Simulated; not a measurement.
# AsBr− (doublet): one geometry, many settings at distance As1–Br2 = 3.807 Å, part 2 of 2

Gaussian basis; the settings change from run to run.

## (9) BCCD(T)/aug-cc-pVDZ

Contents of in.yaml:

```yaml
crystal:
  periodic: [false, false, false]
  atoms:
    - {symbol: As, position_ang: [0.000000, 0.000000, 0.000000]}
    - {symbol: Br, position_ang: [0.000000, 0.000000, 3.807000]}
basis:
  gaussian: {orbitals: aug-cc-pVDZ}
total_charge: -1
magnetization: {spin_polarized: true, initial_magnetization: 1}
hamiltonian: {xc: {name: PBE}}
correlation: {method: bccd_t, electrons: outside_noble_gas}
```

Started as:

```bash
> dft run in.yaml --threads 1 --pin off --events-out ev --progress --plain --max-ram 2393MiB
```

What it wrote:

```text
Functional definition: PBE
  name "PBE"
  cite "Perdew, Burke & Ernzerhof, Phys. Rev. Lett. 77, 3865 (1996) doi:10.1103/PhysRevLett.77.3865"
  parent pbe
  parameter kappa = 0.804
  parameter beta = 0.06672455060314922
  exchange = pbe_x(kappa = kappa, mu = beta*pi^2/3)
  correlation = pbe_c(beta = beta)
819 factors; integrals over basis functions are off by at most 4.7e-4 eV
mean field evaluation 1: about -130861.8328 eV, gradient 2.4e1 eV
mean field evaluation 2: about -130861.8307 eV, gradient 2.4e1 eV
mean field evaluation 4: about -130864.2983 eV, gradient 1.0e1 eV
mean field evaluation 8: about -130864.8290 eV, gradient 6.0e0 eV
mean field evaluation 16: about -130866.1886 eV, gradient 2.8e0 eV
mean field evaluation 32: about -130866.3772 eV, gradient 5.2e-2 eV
mean field evaluation 64: about -130865.8784 eV, gradient 1.4e-3 eV
mean field evaluation 96: about -130866.3772 eV, gradient 8.0e-3 eV
mean field evaluation 128: about -130866.8287 eV, gradient 5.7e-2 eV
mean field evaluation 160: about -130866.7334 eV, gradient 1.1e-2 eV
mean field -130866.82976599 eV, -4809.2672891771 hartree, gradient 1.6e-6 eV, S^2 1.675638; 10 other end points of the search recorded, 0 dependent functions left out
28 core orbitals not correlated: weight in the atoms' cores, before any rotation towards them, 1.000 or more for the frozen orbitals, at most 0.000 for the correlated occupied ones
reference -130793.15374271 eV, -4806.5597452607 hartree; 7, 6 occupied and 37, 38 virtual orbitals, 819 factors
second order -5.52406034 eV of doubles, -0.51582078 eV of singles
cycle   1  -6.26695514 eV  change   -2.5e-1 eV  update   1.4e-1
cycle   2  -6.47268982 eV  change   -2.1e-1 eV  update   1.0e-1
cycle   3  -6.62207548 eV  change   -1.5e-1 eV  update   3.7e-2
cycle   4  -6.68157273 eV  change   -5.9e-2 eV  update   3.2e-2
cycle   5  -6.72646011 eV  change   -4.5e-2 eV  update   2.2e-2
cycle   6  -6.75029650 eV  change   -2.4e-2 eV  update   1.5e-2
cycle   7  -6.79694920 eV  change   -4.7e-2 eV  update   1.0e-2
cycle   8  -6.80832234 eV  change   -1.1e-2 eV  update   6.2e-3
cycle   9  -6.81503761 eV  change   -6.7e-3 eV  update   2.7e-3
cycle  10  -6.81578096 eV  change   -7.4e-4 eV  update   9.5e-4
cycle  11  -6.81518129 eV  change    6.0e-4 eV  update   7.1e-4
cycle  12  -6.81554041 eV  change   -3.6e-4 eV  update   5.9e-4
cycle  13  -6.81591093 eV  change   -3.7e-4 eV  update   5.3e-4
cycle  14  -6.81591049 eV  change    4.4e-7 eV  update   5.0e-4
cycle  15  -6.81610815 eV  change   -2.0e-4 eV  update   4.9e-4
cycle  16  -6.81592368 eV  change    1.8e-4 eV  update   4.8e-4
cycle  17  -6.81594479 eV  change   -2.1e-5 eV  update   4.6e-4
cycle  18  -6.81581534 eV  change    1.3e-4 eV  update   4.2e-4
cycle  19  -6.81640761 eV  change   -5.9e-4 eV  update   3.8e-4
cycle  20  -6.81627930 eV  change    1.3e-4 eV  update   3.2e-4
cycle  21  -6.81686132 eV  change   -5.8e-4 eV  update   2.5e-4
cycle  22  -6.81634215 eV  change    5.2e-4 eV  update   1.6e-4
cycle  23  -6.81634228 eV  change   -1.3e-7 eV  update   7.9e-5
cycle  24  -6.81625525 eV  change    8.7e-5 eV  update   5.0e-5
cycle  25  -6.81612011 eV  change    1.4e-4 eV  update   2.6e-5
cycle  26  -6.81618050 eV  change   -6.0e-5 eV  update   1.9e-5
cycle  27  -6.81621078 eV  change   -3.0e-5 eV  update   9.0e-6
cycle  28  -6.81619706 eV  change    1.4e-5 eV  update   4.9e-6
cycle  29  -6.81619584 eV  change    1.2e-6 eV  update   2.8e-6
perturbative correction -0.36774527 eV, -0.0135143893 hartree
WARN: the results are in doubt because among natural orbitals the method converges to other amplitudes
Total energy: -130800.33768382 eV, -4806.8237502272 hartree
In doubt: among natural orbitals the method converges to other amplitudes
```

It took 16 s on 1 thread of AMD EPYC 9R45, shared host.

From the report: ⟨S²⟩ of the determinant 1.676 (pure doublet: 0.75); correlation -7.1839 eV; largest double amplitude 0.20. The determinant is far from a pure spin state, so its energy mixes those of several spin states (harmless only where they are near-degenerate, as at dissociation). Mind the lines of doubt at the end of the log.

## (10) BCCD(T)/aug-cc-pVDZ

Edit in.yaml of step 9 so:

```diff
@@ -9,3 +9,3 @@
 magnetization: {spin_polarized: true, initial_magnetization: 1}
-hamiltonian: {xc: {name: PBE}}
+hamiltonian: {xc: {name: PBE0}}
 correlation: {method: bccd_t, electrons: outside_noble_gas}
```

The command is unchanged.

What it wrote:

```text
Functional definition: PBE0
  name "PBE0"
  cite "Adamo & Barone, J. Chem. Phys. 110, 6158 (1999) doi:10.1063/1.478522"
  cite "Perdew, Burke & Ernzerhof, Phys. Rev. Lett. 77, 3865 (1996) doi:10.1103/PhysRevLett.77.3865"
  parent pbe
  parameter a = 0.25
  parameter kappa = 0.804
  parameter beta = 0.06672455060314922
  exchange = (1 - a)*pbe_x(kappa = kappa, mu = beta*pi^2/3) + a*exact_x
  correlation = pbe_c(beta = beta)
819 factors; integrals over basis functions are off by at most 4.7e-4 eV
mean field evaluation 1: about -130869.9195 eV, gradient 8.8e0 eV
mean field evaluation 2: about -130869.9194 eV, gradient 8.8e0 eV
mean field evaluation 4: about -130870.2887 eV, gradient 2.9e0 eV
mean field evaluation 8: about -130870.3819 eV, gradient 1.7e-1 eV
mean field evaluation 16: about -130870.3901 eV, gradient 4.4e-3 eV
mean field evaluation 32: about -130870.9507 eV, gradient 5.2e-2 eV
mean field evaluation 64: about -130870.9215 eV, gradient 1.3e-5 eV
mean field evaluation 96: about -130870.8905 eV, gradient 2.7e-1 eV
mean field evaluation 128: about -130870.9500 eV, gradient 1.4e-1 eV
mean field evaluation 160: about -130870.9215 eV, gradient 2.5e-5 eV
mean field -130870.95075273 eV, -4809.4187326465 hartree, gradient 2.3e-6 eV, S^2 1.703737; 17 other end points of the search recorded, 0 dependent functions left out
28 core orbitals not correlated: weight in the atoms' cores, before any rotation towards them, 1.000 or more for the frozen orbitals, at most 0.000 for the correlated occupied ones
reference -130793.77111650 eV, -4806.5824333290 hartree; 7, 6 occupied and 37, 38 virtual orbitals, 819 factors
second order -5.29519041 eV of doubles, -0.24040698 eV of singles
cycle   1  -5.91781243 eV  change   -3.9e-1 eV  update   1.0e-1
cycle   2  -6.06664529 eV  change   -1.5e-1 eV  update   6.5e-2
cycle   3  -6.19511553 eV  change   -1.3e-1 eV  update   3.2e-2
cycle   4  -6.24479377 eV  change   -5.0e-2 eV  update   2.7e-2
cycle   5  -6.30921448 eV  change   -6.4e-2 eV  update   2.2e-2
cycle   6  -6.36212739 eV  change   -5.3e-2 eV  update   1.4e-2
cycle   7  -6.37915822 eV  change   -1.7e-2 eV  update   7.2e-3
cycle   8  -6.38939945 eV  change   -1.0e-2 eV  update   4.7e-3
cycle   9  -6.39529729 eV  change   -5.9e-3 eV  update   2.3e-3
cycle  10  -6.39437366 eV  change    9.2e-4 eV  update   1.0e-3
cycle  11  -6.39428734 eV  change    8.6e-5 eV  update   7.7e-4
cycle  12  -6.39435264 eV  change   -6.5e-5 eV  update   6.5e-4
cycle  13  -6.39451035 eV  change   -1.6e-4 eV  update   6.0e-4
cycle  14  -6.39434620 eV  change    1.6e-4 eV  update   5.5e-4
cycle  15  -6.39445054 eV  change   -1.0e-4 eV  update   5.4e-4
cycle  16  -6.39422364 eV  change    2.3e-4 eV  update   5.2e-4
cycle  17  -6.39420601 eV  change    1.8e-5 eV  update   5.0e-4
cycle  18  -6.39418333 eV  change    2.3e-5 eV  update   4.8e-4
cycle  19  -6.39472654 eV  change   -5.4e-4 eV  update   4.6e-4
cycle  20  -6.39547006 eV  change   -7.4e-4 eV  update   4.1e-4
cycle  21  -6.39576518 eV  change   -3.0e-4 eV  update   3.5e-4
cycle  22  -6.39558824 eV  change    1.8e-4 eV  update   2.7e-4
cycle  23  -6.39552147 eV  change    6.7e-5 eV  update   1.8e-4
cycle  24  -6.39489618 eV  change    6.3e-4 eV  update   1.4e-4
cycle  25  -6.39531799 eV  change   -4.2e-4 eV  update   7.6e-5
cycle  26  -6.39463075 eV  change    6.9e-4 eV  update   8.8e-5
cycle  27  -6.39478916 eV  change   -1.6e-4 eV  update   3.4e-5
cycle  28  -6.39470265 eV  change    8.7e-5 eV  update   1.8e-5
cycle  29  -6.39472097 eV  change   -1.8e-5 eV  update   1.3e-5
cycle  30  -6.39471341 eV  change    7.6e-6 eV  update   8.5e-6
cycle  31  -6.39472475 eV  change   -1.1e-5 eV  update   6.0e-6
cycle  32  -6.39472739 eV  change   -2.6e-6 eV  update   3.7e-6
cycle  33  -6.39473084 eV  change   -3.5e-6 eV  update   2.6e-6
perturbative correction -0.36625826 eV, -0.0134597428 hartree
WARN: the results are in doubt because among natural orbitals the method converges to other amplitudes
Total energy: -130800.53210559 eV, -4806.8308950955 hartree
In doubt: among natural orbitals the method converges to other amplitudes
```

Run time: 25 s. Hardware: 1 thread of AMD EPYC 9R45, shared host.

From the report: ⟨S²⟩ of the determinant 1.704 (pure doublet: 0.75); correlation -6.7610 eV; largest double amplitude 0.20. The determinant is far from a pure spin state, so its energy mixes those of several spin states (harmless only where they are near-degenerate, as at dissociation). The program marks this result as in doubt; its last lines say why.

## (11) The runs in one table

 † marks a result that the program doubts.

| level | correlated | functions | energy (eV) | time |
| --- | --- | --- | --- | --- |
| MP2 on UHF/STO-3G | all | 36 | -129356.0172 | 0.6 s |
| HF/aug-cc-pVDZ |  | 72 | -130793.2577 | 4 s |
| MRCISD+Q(relaxed)(7,5)/STO-3G | outside noble gas | 36 | -129355.3435 | 3.3 s |
| CASSCF(5,4)/STO-3G |  | 36 | -129355.3173 | 3.9 s |
| CASSCF(3,2)/def2-SVP |  | 64 | -130777.9829 | 18 s |
| CCSD/STO-3G (on PBE orbitals) † | outside noble gas | 36 | -129357.3946 | 5.5 s |
| CCSD(T) on ROHF/def2-mTZVP | outside noble gas | 72 | -130800.8794 | 6.5 s |
| BCCD(T)/aug-cc-pVDZ (on PBE orbitals) † | outside noble gas | 72 | -130800.3377 | 16 s |
| BCCD(T)/aug-cc-pVDZ (on PBE0 orbitals) † | outside noble gas | 72 | -130800.5321 | 25 s |

## (12) Results

This closing draws on all 2 parts.

| quantity | value |
| --- | --- |
| runs | 9 |
| quickest | MP2 on UHF/STO-3G, 0.6 s |
| slowest | BCCD(T)/aug-cc-pVDZ (on PBE0 orbitals) †, 25 s |

What this shows: Total energies in different bases, with other cores or another treatment of relativity can't be set against each other. BCCD(T)/aug-cc-pVDZ (on PBE0 orbitals) † took 42 times as long as MP2 on UHF/STO-3G; the jobs differ in more than the method.
